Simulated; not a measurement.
# AlGe (doublet): inputs that go wrong at distance Ge1–Al2 = 4.477 Å

3 inputs are run for AlGe (doublet) as typed; the log has to tell whether the result can be used and what must change.

Program: an electronic-structure code, Gaussian basis. Level of theory: the settings change from run to run. These are calculated values, not measurements.

34 further runs of the same task are left out: 4 for a known fault of the program, 24 that didn't finish, 6 set aside as unsound or not needed. Runs told in other sessions of the task aren't counted.

## (1) The system

The geometry derives from a PBE0/def2-TZVP stationary point (not a proven minimum). One bond is set to the value named and the two fragments are kept rigid. No spin-orbit coupling is included. The filled d shell of Ge may be among the frozen orbitals whatever the setting's name suggests.

2 atoms, charge 0, spin multiplicity 2.

Atoms are counted from 1 here; the program's logs count them from 0.

No contacts short enough for the rule that draws bonds.

## (2) Attempt 1

in.yaml

```yaml
crystal:
  periodic: [false, false, false]
  atoms:
    - {symbol: Ge, position_ang: [0.000000, 0.000000, 0.000000]}
    - {symbol: Al, position_ang: [0.000000, 0.000000, 4.477000]}
basis:
  gaussian: {orbitals: cc-pVDZ}
magnetization: {spin_polarized: false, initial_magnetization: 1}
correlation: {active_space: {window: {electrons: 3, orbitals: 3}, states: [{multiplicity: 2, irrep: Sigma, weights: [1]}]}}
accuracy: high
scf: {lower_state_search: off}
```

Launch:

```
$ dft run in.yaml --threads 1 --pin off --events-out ev --progress --plain --max-ram 2393MiB
```

The program printed:

```text
Functional definition: HF
  name "HF"
  cite "Fock, Z. Phys. 61, 126 (1930) doi:10.1007/BF01340294"
  parent pbe
  exchange = exact_x
  correlation = 0
these checks for a lower state are left out or cut short: stability, starts, cluster_reference, orbital_swaps, neighbouring_geometries, increment
804 factors; integrals over basis functions are off by at most 4.4e-9 eV
mean field evaluation 1: about -63050.7937 eV, gradient 7.8e0 eV
mean field evaluation 2: about -63050.8025 eV, gradient 7.8e0 eV
mean field evaluation 4: about -63051.4220 eV, gradient 4.4e0 eV
mean field evaluation 8: about -63051.7773 eV, gradient 1.1e0 eV
mean field evaluation 16: about -63051.8045 eV, gradient 1.1e-8 eV
mean field -63051.80449163 eV, -2317.1110770195 hartree, gradient 2.3e-8 eV, S^2 0.750000; 0 other end points of the search recorded, 0 dependent functions left out
reference -63051.80449163 eV, -2317.1110770195 hartree; 23, 22 occupied and 22, 23 virtual orbitals, 804 factors
Error: the irrep Sigma is not accepted for these orbitals, which take A1, B1, B2, A2, or 1 to 4
```

Run time: 1.4 s. Hardware: 1 thread of Arm Neoverse V1, shared host.

Diagnosis: The run stopped with an error. The symmetry label isn't among those of the (sub)group in which the program labels its orbitals. To mend it, name an irrep that the log lists.

## (3) Attempt 2

in.yaml

```yaml
crystal:
  periodic: [false, false, false]
  atoms:
    - {symbol: Ge, position_ang: [0.000000, 0.000000, 0.000000]}
    - {symbol: Al, position_ang: [0.000000, 0.000000, 4.477000]}
basis:
  gaussian: {orbitals: STO-3G, fitting: {mean_field: def2-universal-jkfit}}
magnetization: {spin_polarized: false, initial_magnetization: 1}
correlation: {active_space: {window: {electrons: 3, orbitals: 3}, states: [{multiplicity: 2, irrep: Sigma, weights: [1]}]}}
scf: {omitted_lower_state_checks: [cluster_reference]}
```

The command is unchanged.

The program printed:

```text
Functional definition: HF
  name "HF"
  cite "Fock, Z. Phys. 61, 126 (1930) doi:10.1007/BF01340294"
  parent pbe
  exchange = exact_x
  correlation = 0
these checks for a lower state are left out or cut short: cluster_reference
394 factors; integrals over basis functions are off by at most 1.6e-2 eV
mean field evaluation 1: about -62323.4472 eV, gradient 6.3e0 eV
mean field evaluation 2: about -62303.5472 eV, gradient 4.4e1 eV
mean field evaluation 4: about -62325.1697 eV, gradient 5.6e0 eV
mean field evaluation 8: about -62325.3324 eV, gradient 3.8e0 eV
mean field evaluation 16: about -62324.6933 eV, gradient 2.3e0 eV
mean field evaluation 32: about -62325.3584 eV, gradient 2.6e0 eV
mean field evaluation 64: about -62325.3566 eV, gradient 1.5e-1 eV
mean field evaluation 96: about -62325.4463 eV, gradient 2.0e-2 eV
mean field evaluation 128: about -62325.3801 eV, gradient 2.8e-2 eV
mean field evaluation 160: about -62324.6890 eV, gradient 1.7e0 eV
mean field -62325.44629964 eV, -2290.4179058071 hartree, gradient 2.6e-6 eV, S^2 0.750000; 24 other end points of the search recorded, 0 dependent functions left out
reference -62325.44629964 eV, -2290.4179058071 hartree; 23, 22 occupied and 4, 5 virtual orbitals, 394 factors
Error: the irrep Sigma is not accepted for these orbitals, which take A1, B1, B2, A2, or 1 to 4
```

Wall time 2.7 s (1 thread of Arm Neoverse V1, shared host).

**Diagnosis.** The run stopped with an error. The symmetry label isn't among those of the (sub)group in which the program labels its orbitals. Fix: name an irrep that the log lists.

## (4) Attempt 3

in.yaml

```yaml
crystal:
  periodic: [false, false, false]
  atoms:
    - {symbol: Ge, position_ang: [0.000000, 0.050000, 4.777000]}
    - {symbol: Al, position_ang: [0.000000, 0.000000, 4.477000]}
basis:
  gaussian: {orbitals: cc-pVDZ}
magnetization: {spin_polarized: false, initial_magnetization: 1}
correlation: {method: mp2, electrons: outside_noble_gas}
```

Same command.

The program printed:

```text
Functional definition: HF
  name "HF"
  cite "Fock, Z. Phys. 61, 126 (1930) doi:10.1007/BF01340294"
  parent pbe
  exchange = exact_x
  correlation = 0
525 factors; integrals over basis functions are off by at most 9.4e-6 eV
mean field evaluation 1: about -59162.5339 eV, gradient 2.6e2 eV
mean field evaluation 2: about -59162.6636 eV, gradient 2.6e2 eV
mean field evaluation 4: about -59301.9036 eV, gradient 2.2e1 eV
mean field evaluation 8: about -59302.8335 eV, gradient 1.1e-1 eV
mean field evaluation 16: about -59291.2301 eV, gradient 2.2e-1 eV
mean field evaluation 32: about -59215.2295 eV, gradient 1.9e2 eV
mean field evaluation 64: about -59196.4839 eV, gradient 2.1e2 eV
a density is far from that of the atoms, so the factors are made again for it
603 factors; integrals over basis functions are off by at most 5.1e-6 eV
mean field evaluation 96: about -59302.4965 eV, gradient 2.3e-1 eV
mean field evaluation 128: about -59272.5541 eV, gradient 6.9e1 eV
mean field evaluation 160: about -59275.5894 eV, gradient 8.2e1 eV
mean field evaluation 192: about -59302.8335 eV, gradient 4.7e-1 eV
mean field -59302.83481066 eV, -2179.3389823866 hartree, gradient 1.6e-6 eV, S^2 0.750000; 3 other end points of the search recorded, 0 dependent functions left out
mean field evaluation 224: about -59250.7141 eV, gradient 8.9e1 eV
mean field evaluation 256: about -59289.3450 eV, gradient 4.0e1 eV
19 core orbitals not correlated: weight in the atoms' cores, before any rotation towards them, 0.317 or more for the frozen orbitals, at most 0.211 for the correlated occupied ones
reference -59302.83481066 eV, -2179.3389823866 hartree; 4, 3 occupied and 22, 23 virtual orbitals, 603 factors
second order -1.52201759 eV of doubles, -0.01140644 eV of singles
Total energy: -59304.36823469 eV, -2179.3953346803 hartree
```

Run time: 8.5 s. Hardware: 1 thread of Arm Neoverse V1, shared host.

**Diagnosis.** The run converged, which proves nothing about the input. One atom lies on top of another. The shortest distance is 0.30 Å, against 4.48 Å in the geometry of step 1. Its energy belongs to another geometry. Fix: restore its position.

## (5) How the runs ended

| attempt | level | ended | cause | time |
| --- | --- | --- | --- | --- |
| 1 | CASSCF(3,3)/cc-pVDZ | stopped by an error | the symmetry label isn't among those of the (sub)group in which the program labels its orbitals | 1.4 s |
| 2 | CASSCF(3,3)/STO-3G | stopped by an error | the symmetry label isn't among those of the (sub)group in which the program labels its orbitals | 2.7 s |
| 3 | MP2 on ROHF/cc-pVDZ | converged | one atom lies on top of another | 8.5 s |

2 stopped by an error, 1 converged. The input that converges on a wrong geometry or spin is the dangerous one: no error points at it, so geometry and ⟨S²⟩ have to be checked.
